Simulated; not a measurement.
**C₂H₃AlS: one structure at several levels**

The atoms stand at a frame of a short trajectory. How far do the functionals agree with CCSD(T) there?

Method: single points in def2-TZVPP; program: unnamed code, Gaussian basis.

Cores are frozen in the correlated methods.

## (1) The starting structure

SMILES `[AlH2][CH]=C=S`, 7 atoms, charge 0, spin multiplicity 1.

Atoms are counted from 1 here; the program's logs count them from 0.

Bond lengths: Al1–C2 1.972 Å, Al1–H5 1.632 Å, Al1–H6 1.582 Å, C2–C3 1.324 Å, C2–H7 1.082 Å, C3–S4 1.553 Å. Angles: C2–Al1–H5 121.6°, C2–Al1–H6 121.4°, H5–Al1–H6 116.9°, Al1–C2–C3 107.8°, Al1–C2–H7 129.2°, C3–C2–H7 123.0°, C2–C3–S4 168.2°.

As a file:

```xyz
7
C2H3AlS
Al   -0.49347    1.11334    0.03897
C     0.70774   -0.37154    0.52965
C     0.41620   -1.40135   -0.24927
S    -0.21765   -2.48213   -1.16625
H    -1.68120    0.92491   -1.06430
H    -0.32874    2.55219    0.67643
H     1.46036   -0.41378    1.30615
```

## (2) PBE-D4/def2-TZVPP

run/in.yaml reads:

```yaml
crystal:
  periodic: [false, false, false]
  atoms:
    - {symbol: Al, position_ang: [-0.493475, 1.113344, 0.038973]}
    - {symbol: C, position_ang: [0.707736, -0.371538, 0.529649]}
    - {symbol: C, position_ang: [0.416202, -1.401355, -0.249270]}
    - {symbol: S, position_ang: [-0.217645, -2.482135, -1.166247]}
    - {symbol: H, position_ang: [-1.681198, 0.924914, -1.064300]}
    - {symbol: H, position_ang: [-0.328736, 2.552185, 0.676427]}
    - {symbol: H, position_ang: [1.460361, -0.413775, 1.306146]}
basis:
  gaussian: {orbitals: def2-TZVPP}
hamiltonian: {xc: pbe, dispersion: d4}
output: {forces: true}
```

On the command line:

```bash
$ dft run in.yaml --threads 2 --pin off --events-out ev --progress --plain --max-ram 3481MiB
```

The log of the run:

```text
Functional definition: PBE
  name "PBE"
  cite "Perdew, Burke & Ernzerhof, Phys. Rev. Lett. 77, 3865 (1996) doi:10.1103/PhysRevLett.77.3865"
  parent pbe
  parameter kappa = 0.804
  parameter beta = 0.06672455060314922
  exchange = pbe_x(kappa = kappa, mu = beta*pi^2/3)
  correlation = pbe_c(beta = beta)
1090 factors; their error is unknown
mean field evaluation 1: about -19523.2487 eV, gradient 9.2e1 eV
mean field evaluation 2: about -19392.7896 eV, gradient 2.0e2 eV
mean field evaluation 4: about -19541.7299 eV, gradient 2.7e1 eV
mean field evaluation 8: about -19544.0070 eV, gradient 2.0e-1 eV
mean field evaluation 16: about -19543.9931 eV, gradient 5.8e-3 eV
mean field -19543.99311592 eV, -718.2284996158 hartree, gradient 3.1e-5 eV, S^2 0.000000; 0 other end points of the search recorded, 0 dependent functions left out
the calculation of the forces begins
reference -19543.99315821 eV, -718.2285011699 hartree; 22, 22 occupied and 166, 166 virtual orbitals, 1090 factors
Total energy: -19544.15155377 eV, -718.2343220995 hartree
Atom 0 at    -0.493475     1.113344     0.038973 Å, force    -0.152142    -0.127719    -0.262006 eV/Å
Atom 1 at     0.707736    -0.371538     0.529649 Å, force    -0.438303    -0.315586    -0.775921 eV/Å
Atom 2 at     0.416202    -1.401355    -0.249270 Å, force    -0.221450     1.012827     0.889731 eV/Å
Atom 3 at    -0.217645    -2.482135    -1.166247 Å, force     0.028490    -0.644612    -0.523765 eV/Å
Atom 4 at    -1.681198     0.924914    -1.064300 Å, force     0.432985    -0.157907     0.323527 eV/Å
Atom 5 at    -0.328736     2.552185     0.676427 Å, force     0.137893     0.061319     0.187491 eV/Å
Atom 6 at     1.460361    -0.413775     1.306146 Å, force     0.212526     0.171678     0.160943 eV/Å
Dipole moment:     0.102719     0.042758     0.159180 e Å
```

Wall time 4.2 s (2 threads of Arm Neoverse N1, shared host); peak memory 0.21 GiB.

## (3) r2SCAN-D4/def2-TZVPP

run/in.yaml: that of step 2 with these lines changed.

```diff
@@ -12,3 +12,3 @@
   gaussian: {orbitals: def2-TZVPP}
-hamiltonian: {xc: pbe, dispersion: d4}
+hamiltonian: {xc: r2scan, dispersion: d4}
 output: {forces: true}
```

On the command line:

```bash
$ dft run in.yaml --threads 2 --pin off --events-out ev --progress --plain --max-ram 3481MiB
```

The log of the run, cut to the lines that bear on the results:

```text
Functional definition: r2SCAN
  name "r2SCAN"
  cite "Furness, Kaplan, Ning, Perdew & Sun, J. Phys. Chem. Lett. 11, 8208 (2020) doi:10.1021/acs.jpclett.0c02405"
  cite "Furness, Kaplan, Ning, Perdew & Sun, J. Phys. Chem. Lett. 11, 9248 (2020) doi:10.1021/acs.jpclett.0c03077"
  parent r2scan
[...]
1090 factors; their error is unknown
[...]
mean field -19552.40263050 eV, -718.5375435763 hartree, gradient 3.6e-5 eV, S^2 0.000000; 0 other end points of the search recorded, 0 dependent functions left out
[...]
reference -19552.40264322 eV, -718.5375440438 hartree; 22, 22 occupied and 166, 166 virtual orbitals, 1090 factors
Total energy: -19552.43933899 eV, -718.5388925885 hartree
Atom 0 at    -0.493475     1.113344     0.038973 Å, force    -0.155853    -0.130613    -0.277981 eV/Å
Atom 1 at     0.707736    -0.371538     0.529649 Å, force    -0.497836    -0.526544    -0.934215 eV/Å
Atom 2 at     0.416202    -1.401355    -0.249270 Å, force    -0.295615     1.090664     0.950296 eV/Å
Atom 3 at    -0.217645    -2.482135    -1.166247 Å, force     0.212434    -0.355034    -0.281533 eV/Å
Atom 4 at    -1.681198     0.924914    -1.064300 Å, force     0.548114    -0.142976     0.430203 eV/Å
Atom 5 at    -0.328736     2.552185     0.676427 Å, force     0.125830    -0.079876     0.131214 eV/Å
Atom 6 at     1.460361    -0.413775     1.306146 Å, force     0.062926     0.144379    -0.017984 eV/Å
Dipole moment:     0.111650     0.057239     0.174610 e Å
```

Wall time 8.5 s (2 threads of Arm Neoverse N1, shared host); peak memory 0.22 GiB.

## (4) PBE0-D4/def2-TZVPP

run/in.yaml: that of step 3 with these lines changed.

```diff
@@ -12,3 +12,3 @@
   gaussian: {orbitals: def2-TZVPP}
-hamiltonian: {xc: r2scan, dispersion: d4}
-output: {forces: true}
+hamiltonian: {xc: pbe0, dispersion: d4}
+output: {forces: true, orbitals: {seedname: orbitals}}
```

On the command line:

```bash
$ dft run in.yaml --threads 2 --pin off --events-out ev --progress --plain --max-ram 3481MiB
```

The log of the run, cut to the lines that bear on the results:

```text
Functional definition: PBE0
  name "PBE0"
  cite "Adamo & Barone, J. Chem. Phys. 110, 6158 (1999) doi:10.1063/1.478522"
[... 2 set-up lines as earlier in the session ...]
[...]
1152 factors; their error is unknown
[...]
mean field -19545.46640401 eV, -718.2826419544 hartree, gradient 3.2e-5 eV, S^2 0.000000; 0 other end points of the search recorded, 0 dependent functions left out
[...]
reference -19545.46643563 eV, -718.2826431162 hartree; 22, 22 occupied and 166, 166 virtual orbitals, 1152 factors
Total energy: -19545.60114652 eV, -718.2875936502 hartree
Atom 0 at    -0.493475     1.113344     0.038973 Å, force    -0.149408    -0.138482    -0.275976 eV/Å
Atom 1 at     0.707736    -0.371538     0.529649 Å, force    -0.521875    -0.714034    -1.048002 eV/Å
Atom 2 at     0.416202    -1.401355    -0.249270 Å, force    -0.328017     1.158916     0.975670 eV/Å
Atom 3 at    -0.217645    -2.482135    -1.166247 Å, force     0.290248    -0.234487    -0.173159 eV/Å
Atom 4 at    -1.681198     0.924914    -1.064300 Å, force     0.532848    -0.143575     0.418127 eV/Å
Atom 5 at    -0.328736     2.552185     0.676427 Å, force     0.122365    -0.059946     0.133692 eV/Å
Atom 6 at     1.460361    -0.413775     1.306146 Å, force     0.053839     0.131607    -0.030353 eV/Å
Dipole moment:     0.107865     0.066058     0.174189 e Å
```

It took 7.5 s on 2 threads of Arm Neoverse N1, shared host; peak memory 0.42 GiB.

## (5) wB97M-V/def2-TZVPP

run/in.yaml: that of step 4 with these lines changed.

```diff
@@ -12,3 +12,3 @@
   gaussian: {orbitals: def2-TZVPP}
-hamiltonian: {xc: pbe0, dispersion: d4}
-output: {forces: true, orbitals: {seedname: orbitals}}
+hamiltonian: {xc: {name: wB97M-V}}
+output: {forces: true}
```

On the command line:

```bash
$ dft run in.yaml --threads 2 --pin off --events-out ev --progress --plain --max-ram 3481MiB
```

The log of the run, cut to the lines that bear on the results:

```text
Functional definition: wB97M-V
  name "wB97M-V"
  cite "Mardirossian & Head-Gordon, J. Chem. Phys. 144, 214110 (2016) doi:10.1063/1.4952647"
  cite "Becke, J. Chem. Phys. 107, 8554 (1997) doi:10.1063/1.475007"
  cite "Vydrov & Van Voorhis, J. Chem. Phys. 133, 244103 (2010) doi:10.1063/1.3521275"
  # Of w^i u^j: cxij and so on, Table III.
[...]
  gx(w, u) = 1 - cx + cx01*u + cx10*w
  gss(w, u) = css00 + css04*u^4 + css10*w + css20*w^2 + css43*w^4*u^3
  gos(w, u) = cos00 + cos10*w + (cos20 + cos21*u)*w^2 + (cos60 + cos61*u)*w^6
[...]
      + integral(e_c_pw_mod_opposite_spin*gos(b97_w_opposite, b97_u_opposite)) + vv10(b, c)
1100 factors; their error is unknown
249 factors; integrals over basis functions are off by at most 1.3e-5 eV
[...]
mean field -19553.05279360 eV, -718.5614366296 hartree, gradient 3.7e-5 eV, S^2 0.000000; 0 other end points of the search recorded, 0 dependent functions left out
[...]
reference -19553.05284451 eV, -718.5614385006 hartree; 22, 22 occupied and 166, 166 virtual orbitals, 1100 factors
Total energy: -19553.05284451 eV, -718.5614385006 hartree
Atom 0 at    -0.493475     1.113344     0.038973 Å, force    -0.219007    -0.010437    -0.295166 eV/Å
Atom 1 at     0.707736    -0.371538     0.529649 Å, force    -0.534943    -0.683914    -1.048463 eV/Å
Atom 2 at     0.416202    -1.401355    -0.249270 Å, force    -0.273730     1.210318     1.052624 eV/Å
Atom 3 at    -0.217645    -2.482135    -1.166247 Å, force     0.277261    -0.253342    -0.190733 eV/Å
Atom 4 at    -1.681198     0.924914    -1.064300 Å, force     0.637852    -0.133726     0.514005 eV/Å
Atom 5 at    -0.328736     2.552185     0.676427 Å, force     0.095944    -0.202164     0.062166 eV/Å
Atom 6 at     1.460361    -0.413775     1.306146 Å, force     0.016623     0.073264    -0.094433 eV/Å
Dipole moment:     0.109301     0.059232     0.172709 e Å
```

It took 20 s on 2 threads of Arm Neoverse N1, shared host; peak memory 0.53 GiB.

## (6) CCSD(T)/def2-TZVPP

run/in.yaml: that of step 5 with these lines changed.

```diff
@@ -12,3 +12,3 @@
   gaussian: {orbitals: def2-TZVPP}
-hamiltonian: {xc: {name: wB97M-V}}
+correlation: {method: ccsd_t}
 output: {forces: true}
```

On the command line:

```bash
$ dft run in.yaml --threads 2 --pin off --events-out ev --progress --plain --max-ram 3481MiB
```

The log of the run, cut to the lines that bear on the results:

```text
Functional definition: HF
  name "HF"
  cite "Fock, Z. Phys. 61, 126 (1930) doi:10.1007/BF01340294"
[... 1 set-up line as earlier in the session ...]
[...]
1106 factors; integrals over basis functions are off by at most 1.2e-3 eV
[...]
mean field -19508.56287501 eV, -716.9264622778 hartree, gradient 1.6e-6 eV, S^2 0.000000; 0 other end points of the search recorded, 0 dependent functions left out
12 core orbitals not correlated: weight in the atoms' cores, before any rotation towards them, 1.000 or more for the frozen orbitals, at most 0.000 for the correlated occupied ones
reference -19508.56287501 eV, -716.9264622778 hartree; 10, 10 occupied and 166, 166 virtual orbitals, 1106 factors
second order -15.24994194 eV of doubles, -0.00000000 eV of singles
cycle   1  -15.41195814 eV  change   -1.6e-1 eV  update   1.2e-1
[...]
cycle  14  -16.06547080 eV  change   -3.4e-6 eV  update   2.5e-6
perturbative correction -0.91278243 eV, -0.0335441357 hartree
[...]
working
working
working
working
working
working
working
working
working
working
Total energy: -19525.54112825 eV, -717.5504015760 hartree
Atom 0 at    -0.493475     1.113344     0.038973 Å, force    -0.223466     0.013504    -0.290682 eV/Å
Atom 1 at     0.707736    -0.371538     0.529649 Å, force    -0.324125    -0.091380    -0.535319 eV/Å
Atom 2 at     0.416202    -1.401355    -0.249270 Å, force    -0.181140     0.876108     0.875836 eV/Å
Atom 3 at    -0.217645    -2.482135    -1.166247 Å, force     0.018964    -0.646869    -0.540177 eV/Å
Atom 4 at    -1.681198     0.924914    -1.064300 Å, force     0.553234    -0.141237     0.439577 eV/Å
Atom 5 at    -0.328736     2.552185     0.676427 Å, force     0.103652    -0.098376     0.105505 eV/Å
Atom 6 at     1.460361    -0.413775     1.306146 Å, force     0.052881     0.088250    -0.054740 eV/Å
Dipole moment:     0.100916     0.050562     0.162964 e Å
```

Wall time 11 min (2 threads of Arm Neoverse N1, shared host); peak memory 1.9 GiB.

## (7) The levels compared

```csv
method,RMS force component (eV/Å),RMS error against CCSD(T) (eV/Å),angle to CCSD(T) forces (°),dipole (D)
PBE-D4,0.438,0.121,15.8,0.93
r2SCAN-D4,0.464,0.178,22.3,1.03
PBE0-D4,0.493,0.240,28.9,1.03
wB97M-V,0.515,0.237,26.5,1.02
CCSD(T),0.401,reference,reference,0.95
```

Energy less the free neutral atoms in their ground states at the same level (atoms from separate runs):

Differences are taken before rounding.

```csv
method,rung,energy less atoms (kJ/mol),from CCSD(T) (kJ/mol)
PBE-D4,GGA,-2566.5,-161.9
r2SCAN-D4,meta-GGA,-2517.7,-113.1
PBE0-D4,hybrid,-2496.9,-92.2
wB97M-V,range-separated hybrid,-2489.5,-84.9
Hartree-Fock,wavefunction,-1747.8,+656.9
MP2,wavefunction,-2472.6,-68.0
CCSD,wavefunction,-2342.7,+62.0
CCSD(T),wavefunction,-2404.6,0
```

What each level took, beside its miss in the forces (shared host):

```csv
method,time,RMS force error (eV/Å)
PBE-D4,4.2 s,0.121
r2SCAN-D4,8.5 s,0.178
PBE0-D4,7.5 s,0.240
wB97M-V,20 s,0.237
CCSD(T),11 min,0
```

## (8) Results

| quantity | value |
| --- | --- |
| energy less free atoms, CCSD(T)/def2-TZVPP | -2404.6 kJ/mol |
| RMS force component | 0.401 to 0.515 eV/Å over the methods |
| RMS force error | PBE-D4 0.121, r2SCAN-D4 0.178, PBE0-D4 0.240, wB97M-V 0.237 eV/Å |
| HOMO and LUMO, PBE0-D4 | -6.80 and -2.03 eV |
| T1 diagnostic | 0.017 |

In words: Against CCSD(T) the functionals' energies less atoms differ by -161.9 to -84.9 kJ/mol, PBE-D4 by -161.9 kJ/mol. CCSD(T) in triple zeta still lacks some correlation energy of the bonds, so part of these gaps is its own basis error and they don't rank the functionals. For forces PBE-D4 does best and PBE0-D4 worst. Frozen-core CCSD(T) forces in triple zeta carry basis errors of their own, and this is one geometry, so small gaps rank nothing.
